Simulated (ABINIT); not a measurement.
Write the native input for ABINIT 10.8.3 (patched build) that does the following.

```
Task                : equation of state
Functional          : PBEsol
Potentials or basis : JTH PAW PBE v2.0
Cutoff              : 707 eV
k mesh              : 8 × 8 × 8
Occupations         : fermi-dirac, width 0.05 eV
Spin                : collinear spin, ferromagnetic start
Starting moments    : [0.0, 4.0, 4.0] μB
Fine-grid cutoff    : 1306.15 eV
```

Crystal: Mn2Ge.

```
Ge Mn
1.0
     0.00000    2.73096    2.73096
     2.73096    0.00000    2.73096
     2.73096    2.73096    0.00000
Ge Mn
1 2
Direct
  0.75000 0.75000 0.75000
  0.25000 0.25000 0.25000
  0.00000 0.00000 0.00000
```

The cell comes from a database or a generator and needn't be the stable form of this composition.

One way to write it, as run:

run.abi

```
# Datasets: one volume each
ndtset 7
getwfk -1
scalecart1 3*0.9795861087
scalecart2 3*0.9864848297
scalecart3 3*0.9932883884
scalecart4 3*1.0000000000
scalecart5 3*1.0066227096
scalecart6 3*1.0131594038
scalecart7 3*1.0196128224

# Pseudopotentials
pp_dirpath "./"
pseudos "Ge.GGA_PBE-JTH.xml, Mn.GGA_PBE-JTH.xml"

# Structure
acell 3.8621592561 3.8621592561 3.8621592561 Angstrom
rprim
     0.0000000000     0.7071067812     0.7071067812
     0.7071067812     0.0000000000     0.7071067812
     0.7071067812     0.7071067812     0.0000000000
ntypat 2
znucl 32 25
natom 3
typat 1 2 2
xred
     0.7500000000     0.7500000000     0.7500000000
     0.2500000000     0.2500000000     0.2500000000
     0.0000000000     0.0000000000     0.0000000000

# Plane-wave basis
ecut 26.0
pawecutdg 48.0
pawxcdev 0

# k points
kptopt 1
ngkpt 8 8 8
nshiftk 1
shiftk 0.0 0.0 0.0

# Exchange and correlation
ixc -116133

# Bands and occupations
nband 29
occopt 3
tsmear 0.05 eV

# Spin
nsppol 2
spinat
     0.0000000000     0.0000000000     0.0000000000
     0.0000000000     0.0000000000     4.0000000000
     0.0000000000     0.0000000000     4.0000000000

# SCF cycle
nstep 100
tolvrs 1.0e-9

# Output
iomode 3
prtwf 1
prtden 0
prteig 0
prtebands 0
```

Potentials or basis: JTH PAW PBE v2.0.

The run is started by

```sh
$ abinit run.abi > log 2>&1
```

Results of the run:

| Property | Result |
| --- | --- |
| Equilibrium volume | 13.71 Å³/atom |
| Bulk modulus | 110 GPa |
| Pressure derivative of the bulk modulus | 6.4 |

Caveat: pressures at fixed basis lie under the slope of the energies; the PAW data sets were made with another functional, which shifts forces and pressure a little; the atomic spheres overlap.

It took 30 min on 1 thread of Arm Neoverse V1, with other jobs on the host, peak memory 0.26 GiB.
